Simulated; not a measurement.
# CaCo2As2 (I4/mmm): equation of state, part 3 of 4

How stiff is CaCo2As2 (I4/mmm)? Energies and pressures are computed at volumes on both sides of the relaxed cell and fitted.

DFT PBE, scalar-relativistic, plane waves, PAW. Earlier steps stand in the parts before. Spin polarisation is switched off on purpose; where the compound carries moments, volume, stiffness and gap are then not the real material's.

## 4. Scaling the volume by 0.960

File input.yaml:

```yaml
crystal:
  lattice:
    - [-1.9130649537, 1.9130649537, 5.5311521989]
    - [1.9130649537, -1.9130649537, 5.5311521989]
    - [1.9130649537, 1.9130649537, -5.5311521989]
  atoms:
    - { symbol: Ca, position: [0.0, 0.0, 0.0] }
    - { symbol: Co, position: [0.75, 0.25, 0.5] }
    - { symbol: Co, position: [0.25, 0.75, 0.5] }
    - { symbol: As, position: [0.3653256654, 0.3653256654, 0.0] }
    - { symbol: As, position: [0.6346743346, 0.6346743346, 0.0] }
basis:
  ecutwfc: 420
  ecutrho_ratio: 4
kpoints:
  mp_grid: { grid: [14, 14, 14] }
hamiltonian:
  xc: pbe
scf:
  occupations: { method: gaussian, width: 0.05 }
output:
  forces: true
  stress: true
  eigenvalues: true
relax:
  f_tol: 0.01
  max_steps: 40
  cell: { stress_tol: 0.1, fix: [volume] }
```

Command:

```
> dft run input.yaml --threads 2 --pin off --max-ram 5120MiB --backend cpu --events-out ev --progress --plain --runs-dir out
```

The log of the run:

```text
Warning: RAYON_NUM_THREADS=2 ignored (pool sized by the plan → 2); use --threads N
basis.fft_grid_basis auto: the FFT boxes are laid along the combinations [[1, 0, 1], [0, 1, 1], [0, 0, 1]] of the cell's own vectors, 3.826, 3.826 and 6.157 Å long. The dense box has 27×27×45 points. Along the cell's own vectors, as sized, it would have 45×45×45, 2.78 times as many. Of the 16 symmetry operations that the crystal satisfies within crystal.symmetry.tolerance (time reversal apart; of a slab, those that keep its plane) the dense box along the cell's own vectors carries 16, and the one as laid loses 12 of those. basis.fft_grid_basis: typed keeps the cell's own vectors: state it where this run's energies or levels are differenced outside the engine with another run's, or held beside a run that keeps those vectors.
Engine: dft, aarch64-unknown-linux-gnu
Pseudopotentials: kind: paw
Pseudopotential: Ca, paw, valence charge 10, recommended cutoff 420 eV (normal), Ca.paw
Pseudopotential: Co, paw, valence charge 17, recommended cutoff 420 eV (normal), Co.paw
Pseudopotential: As, paw, valence charge 15, recommended cutoff 420 eV (normal), As.paw
Functional definition: PBE
  parameter kappa = 0.804
  parameter beta = 0.06672455060314922
  exchange = pbe_x(kappa = kappa, mu = beta*pi^2/3)
  correlation = pbe_c(beta = beta)
Crystal: 5 atoms, lattice volume = 80.972 Å³
Basis set: ecut = 420 eV, 1607 PW (Γ), FFT grids on a1+a3, a2+a3, a3, exchange–correlation on 54×54×90 points (8 copies of the dense FFT grid, shifted against one another)
Bands: 45, of which v1, the nominal top of the filled ones, is band 37 counted from 1 (36 counted from 0)
Symmetry: 16 space group operations
Space group: I4/mmm (ITA 139), of the structure as read, at distance tolerance 4.3e-5 Å
k-points: 244 of 2744
Non-local potential: Ca, projectors of the file, l = 0: 3, l = 1: 2, l = 2: 2
Non-local potential: Co, projectors of the file, l = 0: 3, l = 1: 2, l = 2: 3, l = 3: 1
Non-local potential: As, projectors of the file, l = 0: 2, l = 1: 2, l = 2: 3, l = 3: 1
PAW form: soft (Blöchl's): semilocal exchange-correlation on the pseudo side does not see the compensation charge
PAW one-centre angular grid: Ca, 110 points (default); XC on 64 Gauss nodes
PAW one-centre angular grid: Co, 590 points (default); XC on 64 Gauss nodes
PAW one-centre angular grid: As, 590 points (default); XC on 64 Gauss nodes
Initial density: superposition of atomic densities (neutral atoms: chi_scale 0, normalization atom), corrected by the library's trained network
Initial wavefunctions: pseudopotential atomic-orbital guess
Functional: x = pbe(κ = 0.804, μ = 0.2195149727645171), c = pbe(β = 0.06672455060314922)
SCF iter   1: F=—  HF=-21784.322540 eV  |F-HF|=—  |Δ(HF+E_count)|=         —  Δρ=4.26e-3  dr2=7.62e-3  ethr=1.77e-3  ⟨swp⟩=7.5  Hψ=45245  notcnv=0  defer=106
preconditioner: auto → Kerker (q_TF=auto, 2.688 Å⁻¹)  [metal: Δε(μ)=0.004 eV  Ē_g=9.744 eV  σ=0.050 eV  W_gap=0.04  n_scr=32 (ndim 8)  ℏωp=24.8 eV  f_vac=0.000  D(μ)=4.93/eV (n_scr^D=52)]
SCF iter   2: F=—  HF=-21784.321639 eV  |F-HF|=—  |Δ(HF+E_count)|=   9.01e-4  Δρ=2.74e-3  dr2=4.40e-3  ethr=1.03e-5  ⟨swp⟩=2.2  Hψ=17408  notcnv=0  defer=241
SCF iter   3: F=—  HF=-21784.321314 eV  |F-HF|=—  |Δ(HF+E_count)|=   3.25e-4  Δρ=5.38e-4  dr2=2.19e-4  ethr=5.94e-6  ⟨swp⟩=1.9  Hψ=11171  notcnv=0  defer=241
SCF iter   4: F=—  HF=-21784.321281 eV  |F-HF|=—  |Δ(HF+E_count)|=   3.28e-5  Δρ=1.96e-4  dr2=4.44e-5  ethr=2.96e-7  ⟨swp⟩=2.0  Hψ=13681  notcnv=0  defer=241
SCF iter   5: F=—  HF=-21784.321279 eV  |F-HF|=—  |Δ(HF+E_count)|=   2.05e-6  Δρ=1.30e-4  dr2=1.84e-5  ethr=5.99e-8  ⟨swp⟩=2.0  Hψ=17102  notcnv=0  defer=241
SCF iter   6: F=—  HF=-21784.321276 eV  |F-HF|=—  |Δ(HF+E_count)|=   2.69e-6  Δρ=8.15e-5  dr2=6.36e-6  ethr=2.48e-8  ⟨swp⟩=2.0  Hψ=17020  notcnv=0  defer=241
SCF iter   7: F=—  HF=-21784.321276 eV  |F-HF|=—  |Δ(HF+E_count)|=   9.06e-7  Δρ=2.06e-5  dr2=6.39e-7  ethr=8.59e-9  ⟨swp⟩=2.0  Hψ=13796  notcnv=0  defer=241
SCF iter   8: F=-21784.321275 eV  HF=-21784.321275 eV  |F-HF|=3.64e-9  |Δ(HF+E_count)|=   5.23e-8  Δρ=4.89e-6  dr2=1.63e-8  ethr=1.35e-10  ⟨swp⟩=7.7  Hψ=49813  notcnv=0
SCF 1 converged in 8 iterations: F = -21784.321275 eV  dr2 = 1.63e-8
relax step   1: F+E_penalty+E_count = -21784.32127547 eV  Δ(F+E_penalty+E_count) = +0.000e0 eV  max|allowed force component| = 2.062e-1 eV/Å  Δτ_max = 0.0000 Å  P = +4.019 GPa  Ω = 80.972 Å³  fix = [volume]  reactions: volume +4.019 GPa  (8 SCF iters, dr2 threshold 1.00e-7 eV, accepted)
Basis set: ecut = 420 eV, 1599 PW (Γ), FFT grids on a1+a3, a2+a3, a3, exchange–correlation on 54×54×90 points (8 copies of the dense FFT grid, shifted against one another)
Initial density: handed on by an earlier stage of this run
Initial wavefunctions: those handed on with the density
iter 1 solved again at ethr=2.93e-6 eV; its pass at ethr=3.10e-3 eV (dr2=2.17e-3 eV) is discarded
SCF iter   1: F=—  HF=-21784.324995 eV  |F-HF|=—  |Δ(HF+E_count)|=         —  Δρ=1.51e-3  dr2=2.12e-3  ethr=2.93e-6  ⟨swp⟩=2.0  Hψ=47854  notcnv=0
preconditioner: auto → Kerker (q_TF=auto, 2.688 Å⁻¹)  [metal: Δε(μ)=0.005 eV  Ē_g=9.731 eV  σ=0.050 eV  W_gap=0.06  n_scr=32 (ndim 8)  ℏωp=24.8 eV  f_vac=0.000  D(μ)=5.10/eV (n_scr^D=52)]
SCF iter   2: F=—  HF=-21784.324812 eV  |F-HF|=—  |Δ(HF+E_count)|=   1.83e-4  Δρ=6.32e-4  dr2=5.00e-4  ethr=2.86e-6  ⟨swp⟩=1.0  Hψ=10980  notcnv=0
SCF iter   3: F=—  HF=-21784.324721 eV  |F-HF|=—  |Δ(HF+E_count)|=   9.09e-5  Δρ=2.06e-4  dr2=5.97e-5  ethr=6.76e-7  ⟨swp⟩=2.2  Hψ=13792  notcnv=0
SCF iter   4: F=—  HF=-21784.324709 eV  |F-HF|=—  |Δ(HF+E_count)|=   1.21e-5  Δρ=6.71e-5  dr2=5.46e-6  ethr=8.07e-8  ⟨swp⟩=2.0  Hψ=17208  notcnv=0
SCF iter   5: F=—  HF=-21784.324707 eV  |F-HF|=—  |Δ(HF+E_count)|=   1.79e-6  Δρ=3.72e-5  dr2=1.27e-6  ethr=7.37e-9  ⟨swp⟩=2.0  Hψ=16905  notcnv=0
SCF iter   6: F=-21784.324707 eV  HF=-21784.324707 eV  |F-HF|=6.71e-8  |Δ(HF+E_count)|=   2.42e-7  Δρ=1.70e-5  dr2=2.45e-7  ethr=6.76e-10  ⟨swp⟩=5.0  Hψ=42465  notcnv=0
SCF 2 converged in 6 iterations: F = -21784.324707 eV  dr2 = 2.45e-7
relax step   2: F+E_penalty+E_count = -21784.32470668 eV  Δ(F+E_penalty+E_count) = -3.431e-3 eV  max|allowed force component| = 5.554e-2 eV/Å  Δτ_max = 0.0101 Å  P = +3.535 GPa  Ω = 80.972 Å³  energy of the carried Pulay correction = +1.862e-17 eV  fix = [volume]  reactions: volume +3.535 GPa  (6 SCF iters, dr2 threshold 5.00e-7 eV, accepted)
iter 1 solved again at ethr=4.45e-6 eV; its pass at ethr=3.10e-3 eV (dr2=3.29e-3 eV) is discarded
SCF iter   1: F=—  HF=-21784.326104 eV  |F-HF|=—  |Δ(HF+E_count)|=         —  Δρ=1.88e-3  dr2=3.36e-3  ethr=4.45e-6  ⟨swp⟩=2.0  Hψ=48033  notcnv=0
preconditioner: auto → Kerker (q_TF=auto, 2.688 Å⁻¹)  [metal: Δε(μ)=0.002 eV  Ē_g=9.727 eV  σ=0.050 eV  W_gap=0.02  n_scr=32 (ndim 8)  ℏωp=24.8 eV  f_vac=0.000  D(μ)=5.21/eV (n_scr^D=52)]
SCF iter   2: F=—  HF=-21784.325858 eV  |F-HF|=—  |Δ(HF+E_count)|=   2.47e-4  Δρ=7.13e-4  dr2=7.42e-4  ethr=4.45e-6  ⟨swp⟩=1.0  Hψ=10980  notcnv=0
SCF iter   3: F=—  HF=-21784.325752 eV  |F-HF|=—  |Δ(HF+E_count)|=   1.06e-4  Δρ=2.59e-4  dr2=1.02e-4  ethr=1.00e-6  ⟨swp⟩=1.3  Hψ=11235  notcnv=0
SCF iter   4: F=—  HF=-21784.325728 eV  |F-HF|=—  |Δ(HF+E_count)|=   2.41e-5  Δρ=1.01e-4  dr2=9.43e-6  ethr=1.37e-7  ⟨swp⟩=2.0  Hψ=16333  notcnv=0
SCF iter   5: F=—  HF=-21784.325726 eV  |F-HF|=—  |Δ(HF+E_count)|=   2.47e-6  Δρ=4.35e-5  dr2=1.62e-6  ethr=1.27e-8  ⟨swp⟩=2.0  Hψ=17146  notcnv=0
SCF iter   6: F=—  HF=-21784.325725 eV  |F-HF|=—  |Δ(HF+E_count)|=   6.33e-7  Δρ=1.84e-5  dr2=2.80e-7  ethr=2.19e-9  ⟨swp⟩=2.0  Hψ=17807  notcnv=0
SCF iter   7: F=-21784.325725 eV  HF=-21784.325725 eV  |F-HF|=1.61e-8  |Δ(HF+E_count)|=   3.75e-8  Δρ=5.03e-6  dr2=4.52e-8  ethr=2.61e-10  ⟨swp⟩=4.0  Hψ=37577  notcnv=0
SCF 3 converged in 7 iterations: F = -21784.325725 eV  dr2 = 4.52e-8
relax step   3: F+E_penalty+E_count = -21784.32572493 eV  Δ(F+E_penalty+E_count) = -1.018e-3 eV  max|allowed force component| = 2.162e-2 eV/Å  Δτ_max = 0.0056 Å  P = +3.206 GPa  Ω = 80.972 Å³  energy of the carried Pulay correction = +2.792e-17 eV  fix = [volume]  reactions: volume +3.206 GPa  (7 SCF iters, dr2 threshold 1.93e-7 eV, accepted)
[... 11 lines left out ...]
relax step   4: F+E_penalty+E_count = -21784.32616663 eV  Δ(F+E_penalty+E_count) = -4.417e-4 eV  max|allowed force component| = 2.471e-2 eV/Å  Δτ_max = 0.0008 Å  P = +3.062 GPa  Ω = 80.972 Å³  energy of the carried Pulay correction = +1.862e-17 eV  fix = [volume]  reactions: volume +3.062 GPa  (7 SCF iters, dr2 threshold 8.90e-8 eV, accepted)
[... 11 lines left out ...]
relax step   5: F+E_penalty+E_count = -21784.32633859 eV  Δ(F+E_penalty+E_count) = -1.720e-4 eV  max|allowed force component| = 3.214e-3 eV/Å  Δτ_max = 0.0015 Å  P = +3.039 GPa  Ω = 80.972 Å³  energy of the carried Pulay correction = +2.792e-17 eV  fix = [volume]  reactions: volume +3.039 GPa  (7 SCF iters, dr2 threshold 3.82e-8 eV, accepted)
Initial wavefunctions: pseudopotential atomic-orbital guess (no wavefunctions were taken with the density)
iter 1 solved again at ethr=4.63e-6 eV; its pass at ethr=3.10e-3 eV (dr2=3.42e-3 eV) is discarded
SCF iter   1: F=—  HF=-21784.326140 eV  |F-HF|=—  |Δ(HF+E_count)|=         —  Δρ=2.47e-4  dr2=1.20e-6  ethr=4.63e-6  ⟨swp⟩=2.2  Hψ=64616  notcnv=0
eigensolver tolerance schedule: the retry pair's looser diagonalisation over-reported the residual by 2859.22 of it (diagonalisation noise at an unbounded share of the residual, at the tolerance the schedule requests for it); recorded, not acted on — ethr = c·dr2/N_el stays at c = 1.0e-1
preconditioner: auto → Kerker (q_TF=auto, 2.688 Å⁻¹)  [metal: Δε(μ)=0.001 eV  Ē_g=9.727 eV  σ=0.050 eV  W_gap=0.01  n_scr=32 (ndim 8)  ℏωp=24.8 eV  f_vac=0.000  D(μ)=5.44/eV (n_scr^D=62)]
SCF iter   2: F=—  HF=-21784.326321 eV  |F-HF|=—  |Δ(HF+E_count)|=   1.81e-4  Δρ=1.26e-4  dr2=3.68e-7  ethr=1.62e-9  ⟨swp⟩=3.0  Hψ=25016  notcnv=0
SCF iter   3: F=—  HF=-21784.326383 eV  |F-HF|=—  |Δ(HF+E_count)|=   6.15e-5  Δρ=1.52e-5  dr2=6.43e-8  ethr=4.98e-10  ⟨swp⟩=2.0  Hψ=12679  notcnv=0
SCF iter   4: F=—  HF=-21784.326383 eV  |F-HF|=—  |Δ(HF+E_count)|=   3.10e-7  Δρ=3.82e-6  dr2=6.07e-9  ethr=8.68e-11  ⟨swp⟩=2.0  Hψ=12753  notcnv=0
SCF iter   5: F=—  HF=-21784.326383 eV  |F-HF|=—  |Δ(HF+E_count)|=  7.28e-11  Δρ=1.11e-6  dr2=1.13e-9  ethr=8.21e-12  ⟨swp⟩=1.1  Hψ=11218  notcnv=0
SCF iter   6: F=-21784.326383 eV  HF=-21784.326383 eV  |F-HF|=6.91e-11  |Δ(HF+E_count)|=  2.91e-11  Δρ=8.35e-7  dr2=1.91e-10  ethr=1.00e-12  ⟨swp⟩=2.6  Hψ=41739  notcnv=0
SCF 6 converged in 6 iterations: F = -21784.326383 eV  dr2 = 1.91e-10
relax step   6: F+E_penalty+E_count = -21784.32638293 eV  Δ(F+E_penalty+E_count) = -4.435e-5 eV  max|allowed force component| = 3.230e-3 eV/Å  Δτ_max = 0.0000 Å  P = +3.041 GPa  Ω = 80.972 Å³  fix = [volume]  reactions: volume +3.041 GPa  stress off target by 4.35e-2 GPa on what of the cell is left free  SCF on the basis re-selected at this cell (its energy is not comparable with the rows above)  (6 SCF iters)
basis re-selected at this cell: Δ(F+E_penalty+E_count) = -4.435e-5 eV, ΔP = +0.002 GPa vs the last step (what re-selecting the basis moved, of the pressure what is left beyond the Pulay correction that the steps carried, after the strain that the cell walked since its last selection, with what the two solves' SCF thresholds leave and, on support functions, any second-order correction that the steps lacked; it is no measure of the basis error at this ecutwfc). This SCF's stress stands 4.35e-2 GPa from its target on what of the cell is left free (relax.cell.stress_tol is 1.00e-1 GPa) and its largest allowed force component is 3.23e-3 eV/Å (relax.f_tol is 1.00e-2 eV/Å): within both
SCF converged after 6 iterations
Free energy (F): -21784.326383 eV
Harris-Foulkes:  -21784.326383 eV  (|F-HF|=6.91e-11)
Internal energy: -21784.319582 eV  (E = F + TS)
E sigma→0 (E₀):  -21784.322983 eV
Entropy (-TS):   -0.006801 eV (-1.360 meV/atom)
Fermi energy:    13.963837 eV
--- Per-component energies (eV) ---
  E_band       = -1097.233877
  E_kinetic    = 1401.245152
  E_local      = -11919.204002  (includes V_loc(G=0)·N_el)
  E_nonlocal   = -358.270091
  E_hartree    = 5558.110118
  E_xc         = -616.704927
  E_vxc        = -744.431240  (∫ρ·V_xc dr)
  E_paw        = -7567.586752  (= ΣΔE_a)
  E_vpaw       = -592.795268  (= ΣTr[D̂ρ^β])
  E_aug_tail   = 0.000184  (compensation charges beyond the density's cutoff)
  E_ewald      = -8281.909265
  E_smearing   = -0.006801  (= −TS)
  E_closure    = -0.000000  (closes the sum)
  Σ components = -21784.326383   (vs F -21784.326383, Δ=0.00e0)
--- Forces (eV/Å), atoms counted from 1 ---
  atom   1  Ca    -0.00000000    -0.00000000    -0.00000000
  atom   2  Co     0.00000000     0.00000000     0.00000000
  atom   3  Co    -0.00000000     0.00000000    -0.00000000
  atom   4  As     0.00000000    -0.00000000     0.00323045
  atom   5  As    -0.00000000     0.00000000    -0.00323045
  max |Σ_I F_I| component: 6.51e-19 eV/Å
--- Stress (GPa, compression-positive) ---
        3.062770      -0.000000       0.000000
       -0.000000       3.062770      -0.000000
        0.000000      -0.000000       2.997478
  P = ⅓ Tr σ = 3.0410 GPa (30.410 kbar)
--- Band table (eV; the first three rows and the last of 244) ---
  k-point 0: bands = ["-80.9467", "-80.9352", "-44.3328", "-44.3328", "-44.2701", "-44.2701", "-44.2001", "-44.1865", "-27.1256", "-21.9697", "-21.9637", "-21.9637", "-21.9575", "-21.9575", "-21.9462", "-21.9264", "-21.9249", "-21.9150", "-21.9126", "-8.1611", "-8.1611", "-8.1544", "0.5191", "2.9755", "7.4556", "10.0074", "10.0074", "10.0709", "10.9753", "10.9753", "11.0133", "12.4929", "12.5471", "13.1172", "13.2209", "13.2209", "13.7572", "14.5514", "15.5635", "15.5635", "16.6590", "17.7850", "17.9353", "18.3878", "18.5214"]
  k-point 1: bands = ["-80.9464", "-80.9354", "-44.3332", "-44.3294", "-44.2736", "-44.2698", "-44.1998", "-44.1868", "-27.1250", "-21.9697", "-21.9639", "-21.9637", "-21.9576", "-21.9574", "-21.9461", "-21.9262", "-21.9248", "-21.9151", "-21.9127", "-8.1679", "-8.1657", "-8.1525", "0.5947", "2.9764", "7.5377", "9.8435", "10.0069", "10.1065", "10.7475", "10.9874", "11.0615", "12.4961", "12.5406", "13.0622", "13.1064", "13.1423", "13.8524", "14.2779", "15.1179", "15.9716", "17.0117", "17.6156", "18.0230", "18.4418", "18.5275"]
  k-point 2: bands = ["-80.9456", "-80.9362", "-44.3343", "-44.3199", "-44.2835", "-44.2690", "-44.1988", "-44.1877", "-27.1231", "-21.9696", "-21.9643", "-21.9638", "-21.9580", "-21.9574", "-21.9459", "-21.9256", "-21.9245", "-21.9151", "-21.9130", "-8.1857", "-8.1787", "-8.1475", "0.8091", "2.9817", "7.7548", "9.4632", "10.0042", "10.1926", "10.2094", "11.0100", "11.1722", "12.4757", "12.5149", "12.9088", "12.9213", "12.9427", "13.8918", "13.9776", "14.5620", "16.7081", "17.2175", "17.2393", "18.1727", "18.2843", "18.7058"]
  k-point 243: bands = ["-80.9468", "-80.9351", "-44.3328", "-44.3328", "-44.2702", "-44.2702", "-44.2001", "-44.1864", "-27.1256", "-21.9702", "-21.9649", "-21.9649", "-21.9563", "-21.9563", "-21.9457", "-21.9272", "-21.9241", "-21.9143", "-21.9134", "-8.1619", "-8.1610", "-8.1610", "1.3287", "1.6711", "8.4956", "10.0981", "10.0981", "10.1723", "10.7495", "10.7495", "11.0204", "12.1751", "13.1216", "13.2347", "13.2990", "13.2990", "13.7572", "14.2831", "15.2625", "16.2077", "16.2077", "16.8888", "17.7352", "18.7105", "18.9162"]
--- Relaxed structure (5 steps of the walk, 5 accepted, 1 SCFs on fresh bases) ---
  F+E_penalty+E_count = -21784.32638293 eV   max|allowed force component| = 3.230e-3 eV/Å   (the final SCF, on the basis selected at the relaxed cell)
  cell:  # Å, volume = 80.9720 Å³
    - [-1.9282916283439262, 1.9282916283439262, 5.444144062084108]
    - [1.9282916283439262, -1.9282916283439262, 5.444144062084108]
    - [1.9282916283439262, 1.9282916283439262, -5.444144062084108]
  atoms:
    - { symbol: Ca, position: [1.764156761824438e-20, 1.7641567618244412e-20, 4.0898195243924226e-35] }
    - { symbol: Co, position: [0.7499999999999999, 0.25000000000000006, 0.49999999999999994] }
    - { symbol: Co, position: [0.25000000000000006, 0.7499999999999999, 0.49999999999999994] }
    - { symbol: As, position: [0.366687344260245, 0.366687344260245, 1.1596385322773969e-35] }
    - { symbol: As, position: [0.633312655739755, 0.633312655739755, 9.734464762104289e-36] }
```

Run time: 5.3 min. Hardware: 2 threads of Arm Neoverse N1, shared host; peak memory 0.87 GiB.

Relaxation path:

| step | energy from step 1 (meV/atom) | largest force component (eV/Å) | pressure (GPa) | volume (Å³/atom) |
| --- | --- | --- | --- | --- |
| 1 | 0.0 | 0.206 | 4.02 | 16.194 |
| 2 | -0.7 | 0.056 | 3.54 | 16.194 |
| 3 | -0.9 | 0.022 | 3.21 | 16.194 |
| 4 | -1.0 | 0.025 | 3.06 | 16.194 |
| 5 | -1.0 | 0.003 | 3.04 | 16.194 |
| 6 | -1.0 | 0.003 | 3.04 | 16.194 |

Step 1 is the start. Step 6 repeats the geometry before it on a plane-wave basis chosen anew for the final cell, which leaves the energy as it was.

Read off: volume 16.194 Å³/atom, pressure 3.04 GPa, no gap.

(Part 3 of 4 ends here.)
